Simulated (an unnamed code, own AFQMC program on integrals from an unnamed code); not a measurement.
# WCl (quartet): AFQMC on the coupled-cluster ladder at distance W1–Cl2 = 1.773 Å, def2-TZVP, part 2 of 2

unnamed code, Gaussian basis, and an in-house AFQMC program on its integrals; all values are calculated; def2-TZVP, frozen cores. The steps go on from the part before.

**8. wB97M-V (unrestricted)**

File in.yaml:

```yaml
crystal:
  periodic: [false, false, false]
  atoms:
    - {symbol: W, position_ang: [0.000000, 0.000000, 0.000000]}
    - {symbol: Cl, position_ang: [0.000000, 0.000000, 1.773000]}
basis:
  gaussian: {orbitals: def2-TZVP}
magnetization: {spin_polarized: true, initial_magnetization: 3}
hamiltonian: {xc: {name: wB97M-V}}
output: {orbitals: {seedname: orbitals}}
```

Started as:

```bash
$ dft run in.yaml --threads 1 --pin off --events-out ev --progress --plain --max-ram 8192MiB --backend cpu
```

What it wrote, shortened:

```text
Functional definition: wB97M-V
  name "wB97M-V"
  cite "Mardirossian & Head-Gordon, J. Chem. Phys. 144, 214110 (2016) doi:10.1063/1.4952647"
  cite "Becke, J. Chem. Phys. 107, 8554 (1997) doi:10.1063/1.475007"
  cite "Vydrov & Van Voorhis, J. Chem. Phys. 133, 244103 (2010) doi:10.1063/1.3521275"
  # Of w^i u^j: cxij and so on, Table III.
[...]
  gx(w, u) = 1 - cx + cx01*u + cx10*w
  gss(w, u) = css00 + css04*u^4 + css10*w + css20*w^2 + css43*w^4*u^3
  gos(w, u) = cos00 + cos10*w + (cos20 + cos21*u)*w^2 + (cos60 + cos61*u)*w^6
[...]
      + integral(e_c_pw_mod_opposite_spin*gos(b97_w_opposite, b97_u_opposite)) + vv10(b, c)
631 factors; their error is unknown
114 factors; integrals over basis functions are off by at most 2.3e-5 eV
[...]
mean field -14339.30610553 eV, -526.9597798475 hartree, gradient 1.2e-5 eV, S^2 3.767370; 4 other end points of the search recorded, 0 dependent functions left out
reference -14339.30614213 eV, -526.9597811927 hartree; 17, 14 occupied and 60, 63 virtual orbitals, 631 factors
Total energy: -14339.30614213 eV, -526.9597811927 hartree
```

Run time: 29 s. Hardware: 1 thread of AMD EPYC 7R13 (Zen 3), shared host; peak memory 0.73 GiB.

From the report: ⟨S²⟩ of the determinant 3.767 (pure quartet: 3.75).

**9. B2PLYP (unrestricted)**

in.yaml, as its differences from that of step 8:

```diff
@@ -8,3 +8,3 @@
 magnetization: {spin_polarized: true, initial_magnetization: 3}
-hamiltonian: {xc: {name: wB97M-V}}
-output: {orbitals: {seedname: orbitals}}
+hamiltonian: {xc: {name: B2PLYP}}
+correlation: {electrons: outside_noble_gas}
```

The command is unchanged.

What it wrote, shortened:

```text
Functional definition: B2PLYP
  name "B2PLYP"
  cite "Grimme, J. Chem. Phys. 124, 034108 (2006) doi:10.1063/1.2148954"
  cite "Becke, Phys. Rev. A 38, 3098 (1988) doi:10.1103/PhysRevA.38.3098"
  cite "Lee, Yang & Parr, Phys. Rev. B 37, 785 (1988) doi:10.1103/PhysRevB.37.785"
[...]
586 factors; integrals over basis functions are off by at most 1.0e-3 eV
[...]
mean field -14330.28266810 eV, -526.6281746384 hartree, gradient 4.0e-6 eV, S^2 3.777907; 6 other end points of the search recorded, 0 dependent functions left out
9 core orbitals not correlated: weight in the atoms' cores, before any rotation towards them, 0.975 or more for the frozen orbitals, at most 0.017 for the correlated occupied ones
reference -14330.28277895 eV, -526.6281787118 hartree; 8, 5 occupied and 60, 63 virtual orbitals, 586 factors
second order -10.87160671 eV of doubles, -0.00000000 eV of singles
Total energy: -14333.21811276 eV, -526.7360502397 hartree
```

Wall time 8.5 s (1 thread of AMD EPYC 7R13 (Zen 3), shared host); peak memory 1.6 GiB.

From the report: ⟨S²⟩ of the determinant 3.778 (pure quartet: 3.75).

**10. Phaseless AFQMC, CISD trial on UHF**

It reads the integrals that the CCSD(T) run on this determinant wrote.

Started as:

```bash
$ afqmc ham --method phaseless --trial cisd --walkers 3200 --populations 20 --least-time 60 --time-step 0.005 --steps-per-block 50 --equilibration-blocks 40 --max-blocks 4000 --target-error 0.00021 --factor-cut 1e-05 --start spin_pure --seed 6214 --release-times 0.24,0.5,1,1.5 --release-step 0.02 --release-every 3 --taylor-order 6
```

What it wrote:

```text
orbitals 68  electrons 8 5  factors 531 of 586
reference energy -525.70555506 Eh
CCSD correlation -0.33306993 Eh in 17 cycles, weight of the determinant in the CISD state 0.8233
energy of the start -526.028662 Eh
 block  time / (1/Eh)  mean weight  energy / Eh
     1     0.250  0.9998  -526.029024
     2     0.500  0.9999  -526.036067
     3     0.750  1.0000  -526.042115
     4     1.000  1.0005  -526.046683
     5     1.250  1.0000  -526.048933
     6     1.500  0.9998  -526.050742
     7     1.750  1.0003  -526.052358
     8     2.000  1.0000  -526.052413
     9     2.250  1.0003  -526.053946
    10     2.500  0.9999  -526.054090
    13     3.250  1.0001  -526.053558
    16     4.000  0.9997  -526.056137
    19     4.750  0.9998  -526.056998
    22     5.500  1.0005  -526.057686
    25     6.250  1.0002  -526.057128
    28     7.000  1.0002  -526.057697
    31     7.750  0.9998  -526.057572
    34     8.500  0.9999  -526.056922
    37     9.250  0.9994  -526.058027
    40    10.000  0.9995  -526.056947
    43    10.750  0.9999  -526.057558
    46    11.500  1.0002  -526.056666
    49    12.250  1.0004  -526.056793
    52    13.000  1.0000  -526.057854
    55    13.750  1.0002  -526.055721
    58    14.500  0.9998  -526.056704
    61    15.250  1.0004  -526.055843
    64    16.000  1.0001  -526.056622
    67    16.750  1.0000  -526.055902
    70    17.500  0.9999  -526.055500
    73    18.250  0.9999  -526.057227
    76    19.000  0.9998  -526.057061
    79    19.750  0.9995  -526.056507
    82    20.500  0.9996  -526.056962
    85    21.250  0.9994  -526.058080
    88    22.000  0.9998  -526.058886
    91    22.750  1.0000  -526.056965
    94    23.500  1.0000  -526.058754
    97    24.250  0.9999  -526.057202
   100    25.000  1.0000  -526.055543
   103    25.750  1.0000  -526.054836
   106    26.500  1.0004  -526.056437
   109    27.250  1.0006  -526.056793
   112    28.000  1.0001  -526.057531
   115    28.750  0.9997  -526.054980
   118    29.500  1.0000  -526.057005
   121    30.250  0.9996  -526.057957
   124    31.000  0.9998  -526.055745
   127    31.750  0.9999  -526.056538
   130    32.500  0.9994  -526.055024
error from the spread of 20 populations
released: time / (1/Eh)  energy / Eh  error  mean overlap
  0.24  -526.056966  0.000143  0.9990
  0.50  -526.056925  0.000184  0.9982
  1.00  -526.057142  0.000199  0.9990
  1.50  -526.057801  0.000387  0.9944
energy -526.056807 +/- 0.000206 Eh
```

Energy -14314.7350 ± 0.0056 eV. Caveats: constraint bias not in the error.

**11. Phaseless AFQMC, single-determinant trial on UHF**

It reads the integrals that the CCSD(T) run on this determinant wrote.

Started as:

```bash
$ afqmc ham --method phaseless --trial hf --walkers 3200 --populations 20 --least-time 40 --time-step 0.005 --steps-per-block 20 --equilibration-blocks 160 --max-blocks 4000 --target-error 0.0010500000000000002 --factor-cut 1e-05 --start spin_pure --seed 6602 --taylor-order 6
```

What it wrote:

```text
orbitals 68  electrons 8 5  factors 531 of 586
reference energy -525.70555506 Eh
CCSD correlation -0.33306993 Eh in 17 cycles, weight of the determinant in the CISD state 0.8233
energy of the start -525.706873 Eh
 block  time / (1/Eh)  mean weight  energy / Eh
     1     0.100  1.0014  -525.785253
     2     0.200  1.0023  -525.840656
     3     0.300  1.0022  -525.883839
     4     0.400  1.0018  -525.913307
     5     0.500  1.0023  -525.938885
     6     0.600  1.0016  -525.961354
     7     0.700  1.0011  -525.976280
     8     0.800  1.0015  -525.989240
     9     0.900  1.0011  -525.995461
    10     1.000  1.0005  -526.002213
    17     1.700  1.0000  -526.032626
    25     2.500  0.9997  -526.052728
    33     3.300  0.9998  -526.051982
    41     4.100  0.9997  -526.051048
    49     4.900  1.0001  -526.059535
    57     5.700  1.0000  -526.057929
    65     6.500  0.9999  -526.056806
    73     7.300  1.0001  -526.049162
    81     8.100  0.9998  -526.046789
    89     8.900  1.0001  -526.050889
    97     9.700  1.0000  -526.056094
   105    10.500  0.9997  -526.055978
   113    11.300  1.0002  -526.053707
   121    12.100  0.9997  -526.054725
   129    12.900  1.0004  -526.056207
   137    13.700  1.0000  -526.065080
   145    14.500  1.0000  -526.061191
   153    15.300  0.9995  -526.054905
   161    16.100  0.9999  -526.060267
   169    16.900  0.9996  -526.056078
   177    17.700  1.0001  -526.054201
   185    18.500  0.9996  -526.058493
   193    19.300  1.0000  -526.049824
   201    20.100  0.9996  -526.048228
   209    20.900  1.0001  -526.058048
   217    21.700  0.9993  -526.059243
   225    22.500  1.0000  -526.057980
   233    23.300  1.0002  -526.059210
   241    24.100  1.0007  -526.054996
   249    24.900  0.9999  -526.053359
   257    25.700  1.0002  -526.049627
   265    26.500  0.9999  -526.054730
   273    27.300  0.9996  -526.052431
   281    28.100  1.0002  -526.054538
   289    28.900  0.9997  -526.056500
   297    29.700  1.0003  -526.048134
   305    30.500  1.0000  -526.057252
   313    31.300  1.0000  -526.053103
   321    32.100  0.9996  -526.047273
   329    32.900  0.9995  -526.047494
   337    33.700  1.0003  -526.054828
   345    34.500  0.9996  -526.053547
error from the spread of 20 populations
energy -526.054665 +/- 0.000962 Eh
```

Hardware: 1 × NVIDIA H100 80GB HBM3 with 2 threads of AMD EPYC 7R13 (Zen 3), shared host.

Energy -14314.6767 ± 0.0262 eV. Caveats: constraint bias not in the error.

**12. Free-projection AFQMC, CISD trial on UHF**

It reads the integrals that the CCSD(T) run on this determinant wrote.

Started as:

```bash
$ afqmc ham --method free --trial cisd --walkers 3200 --time-step 0.03 --max-blocks 4000 --target-error 0.00042 --factor-cut 1e-05 --seed 9987 --times 0,0.21,0.42,0.81,1.2,1.8,2.4,3 --taylor-order 8
```

What it wrote:

```text
orbitals 68  electrons 8 5  factors 531 of 586
reference energy -525.70555506 Eh
CCSD correlation -0.33306993 Eh in 17 cycles, weight of the determinant in the CISD state 0.8233
repeat  energy at the last time / Eh  error
    10  -526.057046  0.000528
    20  -526.057305  0.000326
    30  -526.057288  0.000261
time / (1/Eh)  energy / Eh  error  mean overlap
  0.00  -526.038559  0.000080  1.2144
  0.21  -526.047016  0.000087  1.2142
  0.42  -526.050982  0.000120  1.2148
  0.81  -526.054079  0.000128  1.2217
  1.20  -526.055445  0.000170  1.2268
  1.80  -526.056703  0.000186  1.2291
  2.40  -526.056823  0.000205  1.2451
  3.00  -526.057292  0.000253  1.2571
energy -526.057292 +/- 0.000253 Eh
```

Energy -14314.7482 ± 0.0069 eV. Caveats: remainder of the start not in the error; start is not spin pure.

**13. AFQMC on the ladder**

On the UHF determinant, counted from CCSDT(Q) (a yardstick, not exact):

| level | energy (eV) | from CCSDT(Q) (kJ/mol) | statistical error (kJ/mol) |
| --- | --- | --- | --- |
| HF | -14305.1769 | +926.1 |  |
| MP2 | -14313.7201 | +101.8 |  |
| CCSD | -14314.2402 | +51.6 |  |
| CCSD(T) | -14314.7103 | +6.2 |  |
| CCSDT(Q) | -14314.7751 | 0.0 |  |
| Phaseless AFQMC, CISD trial, step 0.005, 3200 walkers | -14314.7350 | +3.9 | 0.5 |
| Phaseless AFQMC, single-determinant trial, step 0.005, 3200 walkers | -14314.6767 | +9.5 | 2.5 |
| Free-projection AFQMC, CISD trial, step 0.03, 3200 walkers | -14314.7482 | +2.6 | 0.7 |

The functionals' totals stand on their own zeros and serve differences with other points: PBE -14338.360 eV; r2SCAN -14342.458 eV; PBE0 -14338.058 eV; B3LYP -14343.360 eV; wB97M-V -14339.306 eV; B2PLYP -14333.218 eV.

**14. Summary of results**

What follows sums up all 2 parts.

```
                                                      quantity              value
                                  CCSD(T) on UHF from CCSDT(Q)        +6.2 kJ/mol
              Phaseless AFQMC, CISD trial on UHF from CCSDT(Q)  +3.9 ± 0.5 kJ/mol
Phaseless AFQMC, single-determinant trial on UHF from CCSDT(Q)  +9.5 ± 2.5 kJ/mol
        Free-projection AFQMC, CISD trial on UHF from CCSDT(Q)  +2.6 ± 0.7 kJ/mol
```

In words: On UHF the phaseless walk with the CISD trial lies +3.9 kJ/mol from CCSDT(Q), 7 times its error bar. Free projection has no constraint; at the last time it gives +2.6 ± 0.7 kJ/mol, and from a start that isn't spin pure other spins can mix in. Error bars are statistical and leave out the constraint, the time step and what remains of the start. W carries a core potential, and spin-orbit coupling is left out.
